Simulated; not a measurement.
# Mg: energies, forces and stress near the listed structure, part 2 of 2

A set of self-consistent runs on Mg under further strains and shifts, distortions that keep the symmetry, other functionals, to map its energy surface near the listed cell.

DFT PBEsol, scalar-relativistic, plane waves, PAW.

## (7) A distortion that keeps the symmetry

What differs from the listed cell: strain xx, yy, zz, yz, xz, xy = -3.9, -3.9, -3.9, +0.0, +0.0, +0.0 %.

File input.yaml:

```yaml
crystal:
  lattice:
    - [-1.7043180595, 1.7043180595, 1.7043180595]
    - [1.7043180595, -1.7043180595, 1.7043180595]
    - [1.7043180595, 1.7043180595, -1.7043180595]
  atoms:
    - { symbol: Mg, position: [0.0, 0.0, 0.0] }
basis:
  ecutwfc: 420
kpoints:
  mp_grid: { grid: [16, 16, 16] }
hamiltonian:
  xc: pbesol
scf:
  occupations: { method: gaussian, width: 0.1 }
output:
  forces: true
  stress: true
  eigenvalues: true
```

Launch:

```console
dft run input.yaml --threads 1 --pin off --max-ram 1331MiB --backend cpu --events-out ev --progress --plain --runs-dir out
```

The program printed, shortened:

```text
Warning: RAYON_NUM_THREADS=1 ignored (pool sized by the plan → 1); use --threads N
[...]
Pseudopotentials: kind: paw
Pseudopotential: Mg, paw, valence charge 10, recommended cutoff 420 eV (normal), Mg.paw
Functional definition: PBEsol
[...]
Crystal: 1 atoms, lattice volume = 19.802 Å³
Basis set: ecut = 420 eV, 381 PW (Γ), exchange–correlation on 40×40×40 points (8 copies of the dense FFT grid, shifted against one another)
Bands: 9, of which v1, the nominal top of the filled ones, is band 5 counted from 1 (4 counted from 0)
Symmetry: 48 space group operations
Space group: Im-3m (ITA 229), of the structure as read, at distance tolerance 2.7e-5 Å
k-points: 145 of 4096
[...]
SCF iter   1: F=—  HF=-1911.979088 eV  |F-HF|=—  |Δ(HF+E_count)|=         —  Δρ=2.20e-3  dr2=3.79e-4  ethr=1.77e-3  ⟨swp⟩=5.3  Hψ=9097  notcnv=0
[...]
SCF iter   6: F=-1911.978457 eV  HF=-1911.978457 eV  |F-HF|=1.65e-9  |Δ(HF+E_count)|=   4.66e-8  Δρ=3.37e-6  dr2=6.49e-10  ethr=3.08e-10  ⟨swp⟩=2.3  Hψ=4948  notcnv=0
[...]
SCF converged after 6 iterations
Free energy (F): -1911.978457 eV
[...]
E sigma→0 (E₀):  -1911.977416 eV
Entropy (-TS):   -0.002082 eV (-2.082 meV/atom)
Fermi energy:    6.930139 eV
[...]
--- Forces (eV/Å), atoms counted from 1 ---
  atom   1  Mg     0.00000000     0.00000000    -0.00000000
[...]
--- Stress (GPa, compression-positive) ---
        5.956232      -0.000000       0.000000
       -0.000000       5.956232       0.000000
       -0.000000       0.000000       5.956232
  P = ⅓ Tr σ = 5.9562 GPa (59.562 kbar)
--- Band table (eV; the first three rows and the last of 145) ---
  k-point 0: bands = ["-68.5813", "-35.4932", "-35.4932", "-35.4932", "-0.6880", "20.9629", "20.9629", "20.9629", "23.1468"]
[...]
```

It took 5.8 s on 1 thread of an x86-64 CPU, shared host; peak memory 0.29 GiB.

## (8) A distortion of lower symmetry

Against the listed cell: strain xx, yy, zz, yz, xz, xy = +0.5, +0.5, +0.5, +1.0, -1.0, -1.0 %.

File input.yaml:

```yaml
crystal:
  lattice:
    - [-1.8169949709, 1.8169949709, 1.8169949709]
    - [1.781539681, -1.781539681, 1.746084391]
    - [1.781539681, 1.746084391, -1.781539681]
  atoms:
    - { symbol: Mg, position: [0.0, 0.0, 0.0] }
basis:
  ecutwfc: 420
kpoints:
  mp_grid: { grid: [15, 15, 15] }
hamiltonian:
  xc: pbesol
scf:
  occupations: { method: gaussian, width: 0.1 }
output:
  forces: true
  stress: true
  eigenvalues: true
  populations: true
```

Launch:

```console
dft run input.yaml --threads 1 --pin off --max-ram 1331MiB --backend cpu --events-out ev --progress --plain --runs-dir out
```

The program printed, shortened:

```text
Warning: RAYON_NUM_THREADS=1 ignored (pool sized by the plan → 1); use --threads N
[...]
[... 3 set-up lines as earlier in the session ...]
[...]
Crystal: 1 atoms, lattice volume = 22.611 Å³
Basis set: ecut = 420 eV, 435 PW (Γ), exchange–correlation on 48×48×48 points (8 copies of the dense FFT grid, shifted against one another)
Bands: 9, of which v1, the nominal top of the filled ones, is band 5 counted from 1 (4 counted from 0)
[... 2 set-up lines as earlier in the session ...]
k-points: 344 of 3375
[...]
SCF iter   1: F=—  HF=-1912.022881 eV  |F-HF|=—  |Δ(HF+E_count)|=         —  Δρ=1.90e-3  dr2=3.04e-4  ethr=1.77e-3  ⟨swp⟩=5.3  Hψ=21680  notcnv=0
[...]
SCF iter   6: F=-1912.022407 eV  HF=-1912.022407 eV  |F-HF|=1.84e-11  |Δ(HF+E_count)|=   1.74e-9  Δρ=3.15e-7  dr2=9.34e-12  ethr=1.35e-11  ⟨swp⟩=1.5  Hψ=9471  notcnv=0
[...]
SCF converged after 6 iterations
Free energy (F): -1912.022407 eV
[...]
E sigma→0 (E₀):  -1912.021534 eV
Entropy (-TS):   -0.001747 eV (-1.747 meV/atom)
Fermi energy:    5.737495 eV
[...]
--- Forces (eV/Å), atoms counted from 1 ---
  atom   1  Mg     0.00000000     0.00000000     0.00000000
[...]
--- Stress (GPa, compression-positive) ---
       -0.197041       0.716093       0.716093
        0.716093      -0.197041      -0.716093
        0.716093      -0.716093      -0.197041
  P = ⅓ Tr σ = -0.1970 GPa (-1.970 kbar)
--- Band table (eV; the first three rows and the last of 344) ---
  k-point 0: bands = ["-69.9289", "-36.8535", "-36.8514", "-36.8514", "-1.2596", "18.6954", "18.6954", "19.0585", "20.6243"]
[...]
--- Löwdin populations: 1 site ---
  site symbol       q [e]
     0     Mg      9.4606
  spilling = 0.053940 (of n_electrons = 10.000000)
```

It took 12 s on 1 thread of an x86-64 CPU, shared host; peak memory 0.34 GiB.

By site:

```csv
atom,Löwdin electrons
Mg1,9.46
```

The Löwdin counts miss 0.54 of the 10 electrons, which the atomic orbitals do not span, so they are no charges.

## (9) Another functional, on a distorted cell: r2SCAN

Against the listed cell: strain xx, yy, zz, yz, xz, xy = -3.4, -3.4, -3.4, +0.0, +0.0, +0.0 %.

File input.yaml:

```yaml
crystal:
  lattice:
    - [-1.7118877639, 1.7118877639, 1.7118877639]
    - [1.7118877639, -1.7118877639, 1.7118877639]
    - [1.7118877639, 1.7118877639, -1.7118877639]
  atoms:
    - { symbol: Mg, position: [0.0, 0.0, 0.0] }
basis:
  ecutwfc: 500
kpoints:
  mp_grid: { grid: [16, 16, 16] }
hamiltonian:
  xc: r2scan
scf:
  occupations: { method: gaussian, width: 0.1 }
output:
  forces: true
  stress: true
  eigenvalues: true
```

Launch:

```console
dft run input.yaml --threads 1 --pin off --max-ram 1331MiB --backend cpu --events-out ev --progress --plain --runs-dir out
```

The program printed, shortened:

```text
Warning: RAYON_NUM_THREADS=1 ignored (pool sized by the plan → 1); use --threads N
[...]
[... 3 set-up lines as earlier in the session ...]
[...]
Crystal: 1 atoms, lattice volume = 20.067 Å³
Basis set: ecut = 500 eV, 531 PW (Γ), exchange–correlation on 96×96×96 points (64 copies of the dense FFT grid, shifted against one another)
Bands: 9, of which v1, the nominal top of the filled ones, is band 5 counted from 1 (4 counted from 0)
[... 2 set-up lines as earlier in the session ...]
k-points: 145 of 4096
[...]
SCF iter   1: F=—  HF=-1926.335837 eV  |F-HF|=—  |Δ(HF+E_count)|=         —  Δρ=7.63e-3  dr2=3.60e-3  dr2_τ=5.26e-4  ethr=1.77e-3  ⟨swp⟩=5.8  Hψ=9438  notcnv=0
[...]
SCF iter   6: F=-1926.340917 eV  HF=-1926.340917 eV  |F-HF|=2.27e-13  |Δ(HF+E_count)|=   1.18e-9  Δρ=1.04e-7  dr2=2.05e-12  dr2_τ=4.67e-13  ethr=6.82e-12  ⟨swp⟩=1.8  Hψ=4042  notcnv=0
[...]
SCF converged after 6 iterations
Free energy (F): -1926.340917 eV
[...]
E sigma→0 (E₀):  -1926.339920 eV
Entropy (-TS):   -0.001994 eV (-1.994 meV/atom)
Fermi energy:    6.875499 eV
[...]
--- Forces (eV/Å), atoms counted from 1 ---
  atom   1  Mg     0.00000000    -0.00000000     0.00000000
[...]
--- Stress (GPa, compression-positive) ---
        5.569133      -0.000000       0.000000
        0.000000       5.569133       0.000000
        0.000000      -0.000000       5.569133
  P = ⅓ Tr σ = 5.5691 GPa (55.691 kbar)
--- Band table (eV; the first three rows and the last of 145) ---
  k-point 0: bands = ["-71.9907", "-37.0603", "-37.0603", "-37.0603", "-1.1625", "21.6584", "21.6584", "21.6584", "23.9695"]
[...]
```

It took 8.8 s on 1 thread of an x86-64 CPU, shared host; peak memory 0.36 GiB.

## (10) Functional and cell changed: r2SCAN

What differs from the listed cell: strain xx, yy, zz, yz, xz, xy = -3.9, -3.9, -3.9, +0.0, +0.0, +0.0 %.

File input.yaml:

```yaml
crystal:
  lattice:
    - [-1.7042648765, 1.7042648765, 1.7042648765]
    - [1.7042648765, -1.7042648765, 1.7042648765]
    - [1.7042648765, 1.7042648765, -1.7042648765]
  atoms:
    - { symbol: Mg, position: [0.0, 0.0, 0.0] }
basis:
  ecutwfc: 500
kpoints:
  mp_grid: { grid: [16, 16, 16] }
hamiltonian:
  xc: r2scan
scf:
  occupations: { method: gaussian, width: 0.1 }
output:
  forces: true
  stress: true
  eigenvalues: true
  populations: true
```

Launch:

```console
dft run input.yaml --threads 1 --pin off --max-ram 1331MiB --backend cpu --events-out ev --progress --plain --runs-dir out
```

The program printed, shortened:

```text
Warning: RAYON_NUM_THREADS=1 ignored (pool sized by the plan → 1); use --threads N
[...]
[... 3 set-up lines as earlier in the session ...]
[...]
Crystal: 1 atoms, lattice volume = 19.800 Å³
Basis set: ecut = 500 eV, 531 PW (Γ), exchange–correlation on 96×96×96 points (64 copies of the dense FFT grid, shifted against one another)
Bands: 9, of which v1, the nominal top of the filled ones, is band 5 counted from 1 (4 counted from 0)
[... 2 set-up lines as earlier in the session ...]
k-points: 145 of 4096
[...]
SCF iter   1: F=—  HF=-1926.325836 eV  |F-HF|=—  |Δ(HF+E_count)|=         —  Δρ=7.64e-3  dr2=3.55e-3  dr2_τ=5.59e-4  ethr=1.77e-3  ⟨swp⟩=5.7  Hψ=9423  notcnv=0
[...]
SCF iter   6: F=-1926.330970 eV  HF=-1926.330970 eV  |F-HF|=1.14e-12  |Δ(HF+E_count)|=   1.15e-9  Δρ=1.07e-7  dr2=2.55e-12  dr2_τ=2.97e-13  ethr=6.54e-12  ⟨swp⟩=1.3  Hψ=4045  notcnv=0
[...]
SCF converged after 6 iterations
Free energy (F): -1926.330970 eV
[...]
E sigma→0 (E₀):  -1926.329982 eV
Entropy (-TS):   -0.001976 eV (-1.976 meV/atom)
Fermi energy:    6.999999 eV
[...]
--- Forces (eV/Å), atoms counted from 1 ---
  atom   1  Mg     0.00000000    -0.00000000    -0.00000000
[...]
--- Stress (GPa, compression-positive) ---
        6.379661       0.000000      -0.000000
       -0.000000       6.379661      -0.000000
        0.000000       0.000000       6.379661
  P = ⅓ Tr σ = 6.3797 GPa (63.797 kbar)
--- Band table (eV; the first three rows and the last of 145) ---
  k-point 0: bands = ["-71.8475", "-36.9157", "-36.9157", "-36.9157", "-1.1018", "21.8814", "21.8814", "21.8814", "24.2081"]
[...]
--- Löwdin populations: 1 site ---
  site symbol       q [e]
     0     Mg      9.4196
  spilling = 0.058040 (of n_electrons = 10.000000)
```

Wall time 11 s (1 thread of an x86-64 CPU, shared host); peak memory 0.35 GiB.

Site by site:

```csv
atom,Löwdin electrons
Mg1,9.42
```

The Löwdin counts miss 0.58 of the 10 electrons, which the atomic orbitals do not span, so they are no charges.

## (11) All points side by side

What follows sums up all 2 parts.

| step | case | energy (meV/atom) | pressure (GPa) | largest force (eV/Å) | gap on the mesh (eV) |
| --- | --- | --- | --- | --- | --- |
| 2 | functional and cell changed: r2SCAN | n/a | 3.9 | 0.00 | 0.00 |
| 3 | a change within the space group | +0.0 | 3.2 | 0.00 | 0.00 |
| 4 | functional and cell changed: r2SCAN | n/a | -1.0 | 0.00 | 0.00 |
| 5 | functional and cell changed: r2SCAN | n/a | -2.3 | 0.00 | 0.00 |
| 6 | a distortion of lower symmetry | +147.0* | 4.5 | 0.00 | 0.00 |
| 7 | a distortion that keeps the symmetry | +29.9 | 6.0 | 0.00 | 0.00 |
| 8 | a distortion of lower symmetry | -14.3* | -0.2 | 0.00 | 0.00 |
| 9 | another functional, on a distorted cell: r2SCAN | n/a | 5.6 | 0.00 | 0.00 |
| 10 | functional and cell changed: r2SCAN | n/a | 6.4 | 0.00 | 0.00 |

Energies are counted from step 3, with the smearing taken to zero; a star marks another k mesh, which can shift energies by itself, so starred rows don't rank against the others. Other atoms or functionals have another zero of energy (n/a). A gap of 0.00 means none on the mesh at this level.

The distorted cells of the listed formula and level show no gap on the mesh.
